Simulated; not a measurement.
# ZrAl3N4: one candidate of a structure search, part 2 of 4

Where does this trial cell of ZrAl3N4 go when cell and atoms are let free?

DFT PBE, scalar-relativistic, plane waves, PAW.

### Step 4. Spin check on a coarse mesh

input.yaml

```yaml
crystal:
  lattice:
    - [3.0364762305, -4.2408298975, 0.0]
    - [3.0364762305, 4.2408298975, 0.0]
    - [0.0, 0.0, 2.9729298141]
  atoms:
    - { symbol: Zr, position: [0.0, 0.0, 0.5], spin: 1.0 }
    - { symbol: Al, position: [0.0, 0.5, 0.0] }
    - { symbol: Al, position: [0.5, 0.5, 0.5] }
    - { symbol: Al, position: [0.5, 0.0, 0.0] }
    - { symbol: "N", position: [0.2747027427, 0.2747027427, 0.0] }
    - { symbol: "N", position: [0.2605540652, 0.7394459348, 0.5] }
    - { symbol: "N", position: [0.7394459348, 0.2605540652, 0.5] }
    - { symbol: "N", position: [0.7252972573, 0.7252972573, 0.0] }
basis:
  ecutwfc: 420
kpoints:
  mp_grid: { grid: [4, 4, 6] }
hamiltonian:
  xc: pbe
scf:
  occupations: { method: gaussian, width: 0.1 }
  lower_state_search: "off"
output:
  forces: true
  stress: true
  eigenvalues: true
  populations: true
magnetization:
  spin_polarized: true
```

Started as:

```bash
$ dft run input.yaml --threads 1 --pin off --max-ram 2560MiB --backend cpu --events-out ev --progress --plain --runs-dir out
```

The program printed, shortened:

```text
[...]
SCF converged after 18 iterations
Magnetization: -0.0000 μB (20.5000 up, 20.5000 down)
Absolute magnetization: 0.0000 μB (∫|ρ↑−ρ↓|, with the PAW one-centre terms)
Spin contamination: 0.0000 ħ² per cell (⟨S²⟩ above its minimum at these occupations)
[...]
Free energy (F): -7341.005351 eV
[...]
E sigma→0 (E₀):  -7341.002393 eV
Entropy (-TS):   -0.005917 eV (-0.740 meV/atom)
Fermi energy:    14.659993 eV
[...]
  P = ⅓ Tr σ = -0.0030 GPa (-0.030 kbar)
--- Band table (eV; the first three rows and the last of 56) ---
[...]
--- Löwdin populations: 8 sites ---
  site symbol       q [e]    m [muB]
     0     Zr     11.1894    -0.0000
     1     Al      1.9867    -0.0000
     2     Al      1.9687    -0.0000
     3     Al      1.9867    -0.0000
     4      N      5.8620    -0.0000
     5      N      5.8993    -0.0000
     6      N      5.8993    -0.0000
     7      N      5.8620    -0.0000
  spilling = 0.008436 (of n_electrons = 41.000000)
```

It took 32 s on 1 thread of Intel Xeon at 2.50GHz (Skylake/Cascade Lake), shared host; peak memory 0.43 GiB.

By site:

```csv
atom,Löwdin electrons
Zr1,11.19
Al2,1.99
Al3,1.97
Al4,1.99
N5,5.86
N6,5.90
N7,5.90
N8,5.86
```

The Löwdin counts miss 0.35 of the 41 electrons, which the atomic orbitals do not span, so they are no charges.

The same cell is solved with trial moments on Zr. The largest site moment that stays is 0.00 μB and the cell's total 0.00 μB. The workflow keeps spin only above 0.25 μB on a site, so the next run goes without spin.

[end of part 2 of 4]
